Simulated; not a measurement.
# Mo: a trial structure relaxed, part 4 of 4

Aim: relax Mo from this start, C type (P6_3/mmc, No. 194), and see where it ends.

DFT PBE, scalar-relativistic, plane waves, PAW. The steps go on from the part before.

### 5 Relaxing cell and atoms

A COD entry behind a cell of this session may itself be a prediction, so a difference from it is no test against experiment.

input.yaml reads:

```yaml
crystal:
  lattice:
    - [2.7718512039, 0.0, 0.0]
    - [-1.385925602, 2.4004935581, 0.0]
    - [0.0, 0.0, 19.7778838553]
  atoms:
    - { symbol: Mo, position: [0.0, 0.0, 0.0645304598] }
    - { symbol: Mo, position: [0.0, 0.0, 0.5645304598] }
    - { symbol: Mo, position: [0.0, 0.0, 0.4354695402] }
    - { symbol: Mo, position: [0.0, 0.0, 0.9354695402] }
    - { symbol: Mo, position: [0.3333333333, 0.6666666667, 0.1850744535] }
    - { symbol: Mo, position: [0.6666666667, 0.3333333333, 0.6850744535] }
    - { symbol: Mo, position: [0.3333333333, 0.6666666667, 0.3149255465] }
    - { symbol: Mo, position: [0.6666666667, 0.3333333333, 0.8149255465] }
basis:
  ecutwfc: 420
kpoints:
  mp_grid: { grid: [15, 15, 2] }
hamiltonian:
  xc: pbe
scf:
  occupations: { method: gaussian, width: 0.1 }
output:
  forces: true
  stress: true
  eigenvalues: true
relax:
  adjacent_minimum: "off"
  f_tol: 0.01
  max_steps: 80
  cell: { stress_tol: 0.05 }
```

Output:

```text
Warning: RAYON_NUM_THREADS=1 ignored (pool sized by the plan → 1); use --threads N
[... 8 set-up lines as earlier in the session ...]
Crystal: 8 atoms, lattice volume = 131.598 Å³
Basis set: ecut = 420 eV, 2575 PW (Γ), exchange–correlation on 40×40×270 points (8 copies of the dense FFT grid, shifted against one another)
Bands: 68, of which v1, the nominal top of the filled ones, is band 56 counted from 1 (55 counted from 0)
[... 2 set-up lines as earlier in the session ...]
k-points: 54 of 450
[... 6 set-up lines as earlier in the session ...]
SCF iter   1: F=—  HF=-39642.489886 eV  |F-HF|=—  |Δ(HF+E_count)|=         —  Δρ=4.95e-3  dr2=2.13e-2  ethr=1.77e-3  ⟨swp⟩=4.6  Hψ=11891  notcnv=0
preconditioner: auto → Kerker (q_TF=auto, 2.656 Å⁻¹)  [metal: Δε(μ)=0.012 eV  Ē_g=3.825 eV  σ=0.100 eV  W_gap=0.07  n_scr=34 (ndim 8)  ℏωp=22.4 eV  f_vac=0.000  D(μ)=7.23/eV (n_scr^D=84)]
SCF iter   2: F=—  HF=-39642.490463 eV  |F-HF|=—  |Δ(HF+E_count)|=   5.77e-4  Δρ=2.86e-3  dr2=8.02e-3  ethr=1.90e-5  ⟨swp⟩=1.9  Hψ=4565  notcnv=0  defer=2
SCF iter   3: F=—  HF=-39642.489413 eV  |F-HF|=—  |Δ(HF+E_count)|=   1.05e-3  Δρ=3.65e-4  dr2=2.14e-4  ethr=7.16e-6  ⟨swp⟩=2.0  Hψ=4753  notcnv=0  defer=2
SCF iter   4: F=—  HF=-39642.489381 eV  |F-HF|=—  |Δ(HF+E_count)|=   3.18e-5  Δρ=7.14e-5  dr2=3.68e-6  ethr=1.91e-7  ⟨swp⟩=2.1  Hψ=4924  notcnv=0  defer=2
SCF iter   5: F=—  HF=-39642.489376 eV  |F-HF|=—  |Δ(HF+E_count)|=   4.60e-6  Δρ=1.75e-5  dr2=3.55e-7  ethr=3.29e-9  ⟨swp⟩=2.6  Hψ=6140  notcnv=0  defer=2
SCF iter   6: F=-39642.489376 eV  HF=-39642.489376 eV  |F-HF|=4.47e-9  |Δ(HF+E_count)|=   1.88e-8  Δρ=2.66e-6  dr2=1.09e-8  ethr=8.93e-11  ⟨swp⟩=7.6  Hψ=13106  notcnv=0
SCF 1 converged in 6 iterations: F = -39642.489376 eV  dr2 = 1.09e-8
relax step   1: F+E_penalty+E_count = -39642.48937643 eV  Δ(F+E_penalty+E_count) = +0.000e0 eV  max|allowed force component| = 6.687e-2 eV/Å  Δτ_max = 0.0000 Å  P = -0.310 GPa  Ω = 131.598 Å³  (6 SCF iters, dr2 threshold 1.00e-7 eV, accepted)
Crystal: 8 atoms, lattice volume = 131.086 Å³
Basis set: ecut = 420 eV, 2545 PW (Γ), exchange–correlation on 40×40×270 points (8 copies of the dense FFT grid, shifted against one another)
[... 2 set-up lines as earlier in the session ...]
iter 1 solved again at ethr=3.42e-5 eV; its pass at ethr=3.10e-3 eV (dr2=3.83e-2 eV) is discarded
SCF iter   1: F=—  HF=-39642.494990 eV  |F-HF|=—  |Δ(HF+E_count)|=         —  Δρ=2.88e-3  dr2=3.80e-2  ethr=3.42e-5  ⟨swp⟩=1.3  Hψ=15591  notcnv=0
preconditioner: auto → Kerker (q_TF=auto, 2.658 Å⁻¹)  [metal: Δε(μ)=0.004 eV  Ē_g=3.852 eV  σ=0.100 eV  W_gap=0.02  n_scr=34 (ndim 8)  ℏωp=22.5 eV  f_vac=0.000  D(μ)=6.73/eV (n_scr^D=72)]
SCF iter   2: F=—  HF=-39642.493377 eV  |F-HF|=—  |Δ(HF+E_count)|=   1.61e-3  Δρ=1.59e-3  dr2=1.15e-2  ethr=3.39e-5  ⟨swp⟩=1.0  Hψ=3672  notcnv=0
SCF iter   3: F=—  HF=-39642.492514 eV  |F-HF|=—  |Δ(HF+E_count)|=   8.63e-4  Δρ=2.08e-4  dr2=1.50e-4  ethr=1.03e-5  ⟨swp⟩=1.1  Hψ=3682  notcnv=0
SCF iter   4: F=—  HF=-39642.492488 eV  |F-HF|=—  |Δ(HF+E_count)|=   2.59e-5  Δρ=5.14e-5  dr2=3.75e-6  ethr=1.34e-7  ⟨swp⟩=2.1  Hψ=4940  notcnv=0
iter 5 did not close the SCF: its close was put off for the readings that it lacked (scf_convergence_deferred on its scf_iter line)
SCF iter   5: F=-39642.492488 eV  HF=-39642.492488 eV  |F-HF|=4.63e-8  |Δ(HF+E_count)|=   7.09e-7  Δρ=9.07e-6  dr2=1.13e-7  ethr=3.35e-9  ⟨swp⟩=2.0  Hψ=4994  notcnv=0
SCF iter   6: F=-39642.492488 eV  HF=-39642.492488 eV  |F-HF|=2.63e-9  |Δ(HF+E_count)|=   1.22e-8  Δρ=2.28e-6  dr2=6.47e-9  ethr=1.01e-10  ⟨swp⟩=5.3  Hψ=12390  notcnv=0
SCF 2 converged in 6 iterations: F = -39642.492488 eV  dr2 = 6.47e-9
relax step   2: F+E_penalty+E_count = -39642.49248757 eV  Δ(F+E_penalty+E_count) = -3.111e-3 eV  max|allowed force component| = 7.791e-2 eV/Å  Δτ_max = 0.0112 Å  P = +0.632 GPa  Ω = 131.086 Å³  energy of the carried Pulay correction = +1.291e-4 eV  (6 SCF iters, dr2 threshold 8.00e-7 eV, accepted)
Crystal: 8 atoms, lattice volume = 131.466 Å³
iter 1 solved again at ethr=1.11e-6 eV; its pass at ethr=3.10e-3 eV (dr2=1.24e-3 eV) is discarded
SCF iter   1: F=—  HF=-39642.495262 eV  |F-HF|=—  |Δ(HF+E_count)|=         —  Δρ=9.56e-4  dr2=1.37e-3  ethr=1.11e-6  ⟨swp⟩=2.7  Hψ=15610  notcnv=0
preconditioner: auto → Kerker (q_TF=auto, 2.656 Å⁻¹)  [metal: Δε(μ)=0.011 eV  Ē_g=3.837 eV  σ=0.100 eV  W_gap=0.06  n_scr=34 (ndim 8)  ℏωp=22.4 eV  f_vac=0.000  D(μ)=6.92/eV (n_scr^D=84)]
SCF iter   2: F=—  HF=-39642.495141 eV  |F-HF|=—  |Δ(HF+E_count)|=   1.22e-4  Δρ=5.48e-4  dr2=4.99e-4  ethr=1.11e-6  ⟨swp⟩=1.0  Hψ=3672  notcnv=0
SCF iter   3: F=—  HF=-39642.495060 eV  |F-HF|=—  |Δ(HF+E_count)|=   8.14e-5  Δρ=7.08e-5  dr2=1.52e-5  ethr=4.46e-7  ⟨swp⟩=2.0  Hψ=4935  notcnv=0
iter 4 did not close the SCF: its close was put off for the readings that it lacked (scf_convergence_deferred on its scf_iter line)
SCF iter   4: F=-39642.495055 eV  HF=-39642.495055 eV  |F-HF|=1.76e-7  |Δ(HF+E_count)|=   4.06e-6  Δρ=2.16e-5  dr2=4.11e-7  ethr=1.35e-8  ⟨swp⟩=2.0  Hψ=4986  notcnv=0
iter 5 did not close the SCF: its close was put off for the readings that it lacked (scf_convergence_deferred on its scf_iter line)
SCF iter   5: F=-39642.495055 eV  HF=-39642.495055 eV  |F-HF|=4.85e-9  |Δ(HF+E_count)|=   1.80e-8  Δρ=3.60e-6  dr2=1.60e-8  ethr=3.67e-10  ⟨swp⟩=2.4  Hψ=6138  notcnv=0
SCF iter   6: F=-39642.495055 eV  HF=-39642.495055 eV  |F-HF|=9.09e-10  |Δ(HF+E_count)|=   2.42e-9  Δρ=8.59e-7  dr2=1.49e-9  ethr=1.43e-11  ⟨swp⟩=2.4  Hψ=9416  notcnv=0
SCF 3 converged in 6 iterations: F = -39642.495055 eV  dr2 = 1.49e-9
relax step   3: F+E_penalty+E_count = -39642.49505544 eV  Δ(F+E_penalty+E_count) = -2.568e-3 eV  max|allowed force component| = 2.627e-2 eV/Å  Δτ_max = 0.0040 Å  P = -0.041 GPa  Ω = 131.466 Å³  energy of the carried Pulay correction = +3.340e-5 eV  (6 SCF iters, dr2 threshold 8.00e-7 eV, accepted)
Crystal: 8 atoms, lattice volume = 131.418 Å³
iter 1 solved again at ethr=7.28e-7 eV; its pass at ethr=3.10e-3 eV (dr2=8.16e-4 eV) is discarded
SCF iter   1: F=—  HF=-39642.495239 eV  |F-HF|=—  |Δ(HF+E_count)|=         —  Δρ=3.77e-4  dr2=8.25e-4  ethr=7.28e-7  ⟨swp⟩=1.5  Hψ=12390  notcnv=0
preconditioner: auto → Kerker (q_TF=auto, 2.657 Å⁻¹)  [metal: Δε(μ)=0.014 eV  Ē_g=3.838 eV  σ=0.100 eV  W_gap=0.08  n_scr=34 (ndim 8)  ℏωp=22.4 eV  f_vac=0.000  D(μ)=6.98/eV (n_scr^D=84)]
SCF iter   2: F=—  HF=-39642.495212 eV  |F-HF|=—  |Δ(HF+E_count)|=   2.70e-5  Δρ=2.06e-4  dr2=2.62e-4  ethr=7.28e-7  ⟨swp⟩=1.0  Hψ=3672  notcnv=0
SCF iter   3: F=—  HF=-39642.495195 eV  |F-HF|=—  |Δ(HF+E_count)|=   1.70e-5  Δρ=2.65e-5  dr2=2.48e-6  ethr=2.34e-7  ⟨swp⟩=1.2  Hψ=3697  notcnv=0
SCF iter   4: F=—  HF=-39642.495195 eV  |F-HF|=—  |Δ(HF+E_count)|=   3.44e-7  Δρ=7.72e-6  dr2=9.90e-8  ethr=2.21e-9  ⟨swp⟩=2.1  Hψ=5004  notcnv=0
iter 5 did not close the SCF: its close was put off for the readings that it lacked (scf_convergence_deferred on its scf_iter line)
SCF iter   5: F=-39642.495195 eV  HF=-39642.495195 eV  |F-HF|=7.42e-9  |Δ(HF+E_count)|=   2.00e-8  Δρ=1.89e-6  dr2=1.05e-8  ethr=8.84e-11  ⟨swp⟩=2.4  Hψ=5908  notcnv=0
SCF iter   6: F=-39642.495195 eV  HF=-39642.495195 eV  |F-HF|=6.55e-11  |Δ(HF+E_count)|=   1.38e-9  Δρ=4.20e-7  dr2=2.23e-10  ethr=9.35e-12  ⟨swp⟩=2.6  Hψ=11014  notcnv=0
SCF 4 converged in 6 iterations: F = -39642.495195 eV  dr2 = 2.23e-10
relax step   4: F+E_penalty+E_count = -39642.49519509 eV  Δ(F+E_penalty+E_count) = -1.397e-4 eV  max|allowed force component| = 2.544e-3 eV/Å  Δτ_max = 0.0019 Å  P = +0.051 GPa  Ω = 131.418 Å³  energy of the carried Pulay correction = +4.541e-5 eV  (6 SCF iters, dr2 threshold 4.31e-8 eV, accepted)
Crystal: 8 atoms, lattice volume = 131.463 Å³
iter 1 solved again at ethr=2.22e-7 eV; its pass at ethr=3.10e-3 eV (dr2=2.49e-4 eV) is discarded
SCF iter   1: F=—  HF=-39642.495194 eV  |F-HF|=—  |Δ(HF+E_count)|=         —  Δρ=1.65e-4  dr2=2.50e-4  ethr=2.22e-7  ⟨swp⟩=1.2  Hψ=12254  notcnv=0
preconditioner: auto → Kerker (q_TF=auto, 2.656 Å⁻¹)  [metal: Δε(μ)=0.018 eV  Ē_g=3.836 eV  σ=0.100 eV  W_gap=0.10  n_scr=34 (ndim 8)  ℏωp=22.4 eV  f_vac=0.000  D(μ)=6.98/eV (n_scr^D=84)]
SCF iter   2: F=—  HF=-39642.495189 eV  |F-HF|=—  |Δ(HF+E_count)|=   4.92e-6  Δρ=8.52e-5  dr2=7.40e-5  ethr=2.22e-7  ⟨swp⟩=1.0  Hψ=3672  notcnv=0
SCF iter   3: F=—  HF=-39642.495184 eV  |F-HF|=—  |Δ(HF+E_count)|=   4.55e-6  Δρ=1.12e-5  dr2=7.34e-7  ethr=6.60e-8  ⟨swp⟩=1.1  Hψ=3676  notcnv=0
SCF iter   4: F=—  HF=-39642.495186 eV  |F-HF|=—  |Δ(HF+E_count)|=   2.08e-6  Δρ=2.82e-6  dr2=2.56e-8  ethr=6.55e-10  ⟨swp⟩=1.9  Hψ=4065  notcnv=0
iter 5 did not close the SCF: its close was put off for the readings that it lacked (scf_convergence_deferred on its scf_iter line)
SCF iter   5: F=-39642.495186 eV  HF=-39642.495186 eV  |F-HF|=7.93e-10  |Δ(HF+E_count)|=   2.85e-9  Δρ=7.95e-7  dr2=1.34e-9  ethr=2.28e-11  ⟨swp⟩=2.1  Hψ=4924  notcnv=0
SCF iter   6: F=-39642.495186 eV  HF=-39642.495186 eV  |F-HF|=2.91e-11  |Δ(HF+E_count)|=  1.96e-10  Δρ=1.73e-7  dr2=4.91e-11  ethr=1.20e-12  ⟨swp⟩=2.4  Hψ=10564  notcnv=0
SCF 5 converged in 6 iterations: F = -39642.495186 eV  dr2 = 4.91e-11
relax step   5: F+E_penalty+E_count = -39642.49518614 eV  Δ(F+E_penalty+E_count) = +8.956e-6 eV  max|allowed force component| = 3.300e-3 eV/Å  Δτ_max = 0.0005 Å  P = -0.022 GPa  Ω = 131.463 Å³  energy of the carried Pulay correction = +3.403e-5 eV  (6 SCF iters, dr2 threshold 1.44e-8 eV, accepted)
[... 1 set-up line as earlier in the session ...]
iter 1 solved again at ethr=1.69e-8 eV; its pass at ethr=3.10e-3 eV (dr2=1.89e-5 eV) is discarded
SCF iter   1: F=—  HF=-39642.495165 eV  |F-HF|=—  |Δ(HF+E_count)|=         —  Δρ=1.53e-5  dr2=4.40e-8  ethr=1.69e-8  ⟨swp⟩=3.8  Hψ=22763  notcnv=0
preconditioner: auto → Kerker (q_TF=auto, 2.656 Å⁻¹)  [metal: Δε(μ)=0.018 eV  Ē_g=3.836 eV  σ=0.100 eV  W_gap=0.10  n_scr=34 (ndim 8)  ℏωp=22.4 eV  f_vac=0.000  D(μ)=6.97/eV (n_scr^D=84)]
SCF iter   2: F=—  HF=-39642.495166 eV  |F-HF|=—  |Δ(HF+E_count)|=   1.56e-6  Δρ=7.88e-6  dr2=1.09e-8  ethr=3.93e-11  ⟨swp⟩=2.3  Hψ=6380  notcnv=0
SCF iter   3: F=—  HF=-39642.495166 eV  |F-HF|=—  |Δ(HF+E_count)|=   7.95e-9  Δρ=5.61e-7  dr2=1.07e-10  ethr=9.71e-12  ⟨swp⟩=2.8  Hψ=6912  notcnv=0
iter 4 did not close the SCF: its close was put off for the readings that it lacked (scf_convergence_deferred on its scf_iter line)
SCF iter   4: F=-39642.495166 eV  HF=-39642.495166 eV  |F-HF|=1.46e-11  |Δ(HF+E_count)|=  5.82e-11  Δρ=8.15e-8  dr2=2.68e-12  ethr=1.00e-12  ⟨swp⟩=1.0  Hψ=3672  notcnv=0
iter 5 did not close the SCF: its close was put off for the readings that it lacked (scf_convergence_deferred on its scf_iter line)
SCF iter   5: F=-39642.495166 eV  HF=-39642.495166 eV  |F-HF|=0.00e0  |Δ(HF+E_count)|=    0.00e0  Δρ=1.40e-8  dr2=1.92e-13  ethr=1.00e-12  ⟨swp⟩=1.0  Hψ=3672  notcnv=0
iter 6 did not close the SCF: its close was put off for the readings that it lacked (scf_convergence_deferred on its scf_iter line)
SCF iter   6: F=-39642.495166 eV  HF=-39642.495166 eV  |F-HF|=1.46e-11  |Δ(HF+E_count)|=  7.28e-12  Δρ=3.28e-9  dr2=2.27e-14  ethr=1.00e-12  ⟨swp⟩=1.0  Hψ=3672  notcnv=0
iter 7 did not close the SCF: its close was put off for the readings that it lacked (scf_convergence_deferred on its scf_iter line)
SCF iter   7: F=-39642.495166 eV  HF=-39642.495166 eV  |F-HF|=7.28e-12  |Δ(HF+E_count)|=  7.28e-12  Δρ=8.61e-10  dr2=1.44e-15  ethr=1.00e-12  ⟨swp⟩=1.0  Hψ=3672  notcnv=0
SCF iter   8: F=-39642.495166 eV  HF=-39642.495166 eV  |F-HF|=7.28e-12  |Δ(HF+E_count)|=  7.28e-12  Δρ=1.55e-10  dr2=5.96e-17  ethr=1.00e-12  ⟨swp⟩=1.1  Hψ=7613  notcnv=0
SCF 6 converged in 8 iterations: F = -39642.495166 eV  dr2 = 5.96e-17
relax step   6: F+E_penalty+E_count = -39642.49516648 eV  Δ(F+E_penalty+E_count) = +1.966e-5 eV  max|allowed force component| = 3.323e-3 eV/Å  Δτ_max = 0.0000 Å  P = -0.022 GPa  Ω = 131.463 Å³  stress off target by 3.23e-2 GPa  SCF on the basis re-selected at this cell (its energy is not comparable with the rows above)  (8 SCF iters)
basis re-selected at this cell: Δ(F+E_penalty+E_count) = +1.966e-5 eV, ΔP = +0.000 GPa vs the last step (what re-selecting the basis moved, of the pressure what is left beyond the Pulay correction that the steps carried, after the strain that the cell walked since its last selection, with what the two solves' SCF thresholds leave and, on support functions, any second-order correction that the steps lacked; it is no measure of the basis error at this ecutwfc). This SCF's stress stands 3.23e-2 GPa from its target on what of the cell is left free (relax.cell.stress_tol is 5.00e-2 GPa) and its largest allowed force component is 3.32e-3 eV/Å (relax.f_tol is 1.00e-2 eV/Å): within both
SCF converged after 8 iterations
Free energy (F): -39642.495166 eV
Harris-Foulkes:  -39642.495166 eV  (|F-HF|=7.28e-12)
Internal energy: -39642.460298 eV  (E = F + TS)
E sigma→0 (E₀):  -39642.477732 eV
Entropy (-TS):   -0.034868 eV (-4.359 meV/atom)
Fermi energy:    19.768547 eV
--- Per-component energies (eV) ---
  E_band       = -552.063180
  E_kinetic    = 3530.744971
  E_local      = -6745.511468  (includes V_loc(G=0)·N_el)
  E_nonlocal   = 1151.661877
  E_hartree    = 2247.580816
  E_xc         = -1465.089355
  E_vxc        = -1828.340028  (∫ρ·V_xc dr)
  E_paw        = -25613.080880  (= ΣΔE_a)
  E_vpaw       = -1155.780489  (= ΣTr[D̂ρ^β])
  E_aug_tail   = 0.000326  (compensation charges beyond the density's cutoff)
  E_ewald      = -12748.766584
  E_smearing   = -0.034868  (= −TS)
  E_closure    = 0.000000  (closes the sum)
  Σ components = -39642.495166   (vs F -39642.495166, Δ=0.00e0)
--- Forces (eV/Å), atoms counted from 1 ---
  atom   1  Mo    -0.00000000     0.00000000    -0.00332311
  atom   2  Mo     0.00000000    -0.00000000    -0.00332311
  atom   3  Mo    -0.00000000     0.00000000     0.00332311
  atom   4  Mo     0.00000000    -0.00000000     0.00332311
  atom   5  Mo     0.00000000    -0.00000000    -0.00248052
  atom   6  Mo    -0.00000000     0.00000000    -0.00248052
  atom   7  Mo     0.00000000    -0.00000000     0.00248052
  atom   8  Mo    -0.00000000     0.00000000     0.00248052
  max |Σ_I F_I| component: 2.31e-18 eV/Å
--- Stress (GPa, compression-positive) ---
       -0.016364      -0.000000      -0.000000
       -0.000000      -0.016364      -0.000000
       -0.000000      -0.000000      -0.032328
  P = ⅓ Tr σ = -0.0217 GPa (-0.217 kbar)
--- Band table (eV; the first three rows and the last of 54) ---
  k-point 0: bands = ["-41.2054", "-41.1804", "-41.1724", "-41.1156", "-41.0937", "-41.0373", "-41.0259", "-41.0013", "-15.9553", "-15.7729", "-15.7661", "-15.4012", "-15.1631", "-14.7780", "-14.7663", "-14.5635", "-14.5577", "-14.5577", "-14.5433", "-14.5433", "-14.5313", "-14.5313", "-14.4945", "-14.4945", "-14.4825", "-14.4825", "-14.4460", "-14.4460", "-14.4318", "-14.4318", "-14.4178", "-14.4178", "12.9341", "13.4335", "13.4436", "14.3303", "14.6053", "15.1224", "15.1396", "15.5351", "16.7536", "16.9594", "17.0842", "17.0851", "18.8920", "18.8920", "18.9247", "18.9691", "18.9691", "18.9787", "18.9787", "19.1182", "19.1182", "19.2662", "19.2662", "19.3692", "19.3703", "19.3703", "19.3780", "19.4503", "19.4503", "19.4940", "19.4940", "20.1114", "20.9185", "20.9185", "21.1771", "21.1771"]
  k-point 1: bands = ["-41.1980", "-41.1980", "-41.1444", "-41.1444", "-41.0646", "-41.0646", "-41.0089", "-41.0089", "-15.9071", "-15.9071", "-15.5665", "-15.5665", "-14.9912", "-14.9912", "-14.6184", "-14.6184", "-14.5529", "-14.5529", "-14.5529", "-14.5529", "-14.5147", "-14.5147", "-14.5147", "-14.5147", "-14.4623", "-14.4623", "-14.4623", "-14.4623", "-14.4227", "-14.4227", "-14.4227", "-14.4227", "13.0676", "13.0676", "13.9473", "13.9473", "14.8511", "14.8511", "15.3982", "15.3982", "16.8905", "16.8905", "17.0608", "17.0608", "18.9145", "18.9145", "18.9145", "18.9145", "19.0130", "19.0130", "19.0561", "19.0561", "19.0561", "19.0561", "19.3250", "19.3250", "19.3250", "19.3250", "19.4736", "19.4736", "19.4736", "19.4736", "19.8757", "19.8757", "20.9908", "20.9908", "20.9908", "20.9908"]
  k-point 2: bands = ["-41.1962", "-41.1715", "-41.1634", "-41.1080", "-41.0846", "-41.0297", "-41.0181", "-40.9939", "-15.9414", "-15.7616", "-15.7548", "-15.3989", "-15.1525", "-14.7796", "-14.7687", "-14.6127", "-14.5940", "-14.5827", "-14.5791", "-14.5720", "-14.5570", "-14.5509", "-14.5452", "-14.5201", "-14.5058", "-14.5002", "-14.4964", "-14.4857", "-14.4705", "-14.4574", "-14.4435", "-14.4288", "13.1025", "13.5983", "13.6083", "14.4958", "14.7631", "15.2790", "15.2956", "15.7114", "16.8243", "16.8970", "17.1444", "17.1470", "18.6994", "18.7780", "18.8028", "18.8538", "18.8802", "18.9396", "19.0428", "19.1166", "19.1301", "19.1587", "19.1709", "19.2266", "19.2616", "19.3167", "19.4097", "19.4830", "19.4990", "19.5519", "19.5875", "19.6333", "20.8292", "20.8494", "21.1237", "21.1680"]
  k-point 53: bands = ["-40.9422", "-40.9422", "-40.9315", "-40.9315", "-40.8361", "-40.8361", "-40.8221", "-40.8221", "-15.5590", "-15.5590", "-15.5488", "-15.5488", "-15.4661", "-15.4661", "-15.4073", "-15.4073", "-15.3914", "-15.3914", "-15.3812", "-15.3812", "-15.2794", "-15.2794", "-15.2567", "-15.2567", "-15.2175", "-15.2175", "-15.2117", "-15.2117", "-14.6458", "-14.6458", "-14.6354", "-14.6354", "16.0581", "16.0581", "16.3517", "16.3517", "16.5169", "16.5169", "16.9745", "16.9745", "17.0533", "17.0533", "17.2554", "17.2554", "17.5333", "17.5333", "17.6300", "17.6300", "17.8996", "17.8996", "17.9091", "17.9091", "19.8093", "19.8093", "19.8457", "19.8457", "19.8515", "19.8515", "19.9746", "19.9746", "20.3826", "20.3826", "20.5959", "20.5959", "20.7369", "20.7369", "21.6739", "21.6739"]
--- Relaxed structure (5 steps of the walk, 5 accepted, 1 SCFs on fresh bases) ---
  F+E_penalty+E_count = -39642.49516648 eV   max|allowed force component| = 3.323e-3 eV/Å   (the final SCF, on the basis selected at the relaxed cell)
  cell:  # Å, volume = 131.4630 Å³
    - [2.7630250588410012, 2.877562099744752e-11, 0.0]
    - [-1.3815125294454211, 2.392849892234913, 0.0]
    - [0.0, 0.0, 19.883983627448465]
  atoms:
    - { symbol: Mo, position: [-1.5514010132613498e-33, 8.156775802410313e-34, 0.06473791344429786] }
    - { symbol: Mo, position: [1.2534882531727255e-33, -9.6276697994968e-34, 0.5647379134442979] }
    - { symbol: Mo, position: [-1.4276008097460194e-33, 7.621905257987311e-34, 0.43526208655570225] }
    - { symbol: Mo, position: [1.4846782791688126e-33, -8.825363982912432e-34, 0.9352620865557023] }
    - { symbol: Mo, position: [0.33333333333333337, 0.6666666666666667, 0.1854446005163109] }
    - { symbol: Mo, position: [0.6666666666666669, 0.3333333333333333, 0.685444600516311] }
    - { symbol: Mo, position: [0.33333333333333337, 0.6666666666666667, 0.3145553994836891] }
    - { symbol: Mo, position: [0.6666666666666669, 0.3333333333333333, 0.8145553994836893] }
```

It took 1.9 min on 1 thread of an x86-64 CPU, shared host; peak memory 0.73 GiB.

Step by step:

```
step  energy from step 1 (eV/cell)  largest force component (eV/Å)  pressure (GPa)  volume (Å³)
   1                        0.0000                          0.0669           -0.31       131.60
   2                       -0.0031                          0.0779            0.63       131.09
   3                       -0.0057                          0.0263           -0.04       131.47
   4                       -0.0058                          0.0025            0.05       131.42
   5                       -0.0058                          0.0033           -0.02       131.46
   6                       -0.0058                          0.0033           -0.02       131.46
```

Step 1 is the start. Step 6 repeats the geometry before it on a plane-wave basis chosen anew for that cell, so its energy need not be comparable with the rows above.

|  | before | after | change |
| --- | --- | --- | --- |
| a (Å) | 2.772 | 2.763 | -0.3 % |
| b (Å) | 2.772 | 2.763 | -0.3 % |
| c (Å) | 19.778 | 19.884 | +0.5 % |
| volume (Å³/atom) | 16.45 | 16.43 | -0.1 % |
| shortest distance (Å) | 2.553 | 2.567 | +0.6 % |
| space group (0.01 Å) | P6_3/mmc | P6_3/mmc | same |

The run keeps the 24 symmetry operations of the start, so it could not have lowered the symmetry.

### 6 Results

This closing draws on all 4 parts. Changes of volume or cell count from the first structure of part 1.

| quantity | value |
| --- | --- |
| cell | a = 2.763 Å, b = 2.763 Å, c = 19.884 Å, α = 90.00°, β = 90.00°, γ = 120.00° |
| space group | P6_3/mmc (No. 194) |
| volume | 16.43 Å³/atom |
| gap on the mesh | none (metal) |

The space group stayed P6_3/mmc, and from the first guess the volume went from 14.21 to 16.43 Å³/atom.
